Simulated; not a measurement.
This script for a comparison of functionals at one structure of LaBPd3, space group Pm-3m with the program through its Python package holds a mistake.

Script `labpd3_xc.py`:
```python
# -*- coding: utf-8 -*-
"""One structure of LaBPd3 under several functionals."""

import csv

import dft as az

cell = (
    az.Lattice.of([4.229, 0.0, 0.0], [0.0, 4.229, 0.0], [0.0, 0.0, 4.229])
    .atom("La", [0.0, 0.0, 0.0])
    .atom("B", [0.5, 0.5, 0.5])
    .atom("Pd", [0.0, 0.5, 0.5])
    .atom("Pd", [0.5, 0.0, 0.5])
    .atom("Pd", [0.5, 0.5, 0.0])
)

setup = (
    cell.calculation()
    .basis(41 * az.Ry)
    .kpoints(spacing=0.32)
    .occupations(az.OccupationsMethod.FERMI_DIRAC)
    .charge(0.5)
    .scf(max_iterations=80)
    .stress()
)

rows = []
for value in ["lda", "pbesol", "r2scan"]:
    rep = setup.functional(value).run(threads=1, backend="cpu").report
    rows.append((value, rep["free_energy_ev"] / len(rep["lattice"]["sites"]), rep["n_iterations"], sum(rep["stress_gpa"][i][i] for i in range(3)) / 3, rep["n_kpoints"]))

with open("xc.csv", "w", newline="") as handle:
    writer = csv.writer(handle)
    writer.writerow(["functional", "F/atom (eV)", "iterations", "P (GPa)", "k-points"])
    writer.writerows([round(v, 5) if isinstance(v, float) else v for v in row] for row in rows)
print(open("xc.csv").read())
```

```console
$ python labpd3_xc.py
functional,F/atom (eV),iterations,P (GPa),k-points
lda,-5354.33995,6,11.43908,10
pbesol,-5409.17677,7,15.80633,10
r2scan,-5478.0779,8,21.01587,10
```

The script ran to its end, but the result can't be trusted. Why?

The fault: the net charge is wrong for this system. Mended:

```diff
--- before
+++ after
@@ -21,3 +21,2 @@
     .occupations(az.OccupationsMethod.FERMI_DIRAC)
-    .charge(0.5)
     .scf(max_iterations=80)
```

The mended script runs so:

```console
$ python labpd3_xc.py
functional,F/atom (eV),iterations,P (GPa),k-points
lda,-5352.46969,7,10.20034,10
pbesol,-5407.28774,7,14.5598,10
r2scan,-5476.16971,8,19.85525,10
```

What to keep in mind:
- For a metal this k-point mesh is coarse: on a finer one energies can move by several to tens of meV an atom and pressures by half a GPa or more, differences at one mesh by less.
- Pressure is positive in compression.
- The starting cell is as deposited in a crystallographic database; the results hold for this polymorph, which needn't be the stable one.
- Total energies of different functionals can't be compared; pressures, moments and gaps at this one structure can.
- Run time: 18 s on 1 thread of Intel(R) Xeon(R) Processor @ 2.30GHz (shared host), peak memory 0.76 GiB.
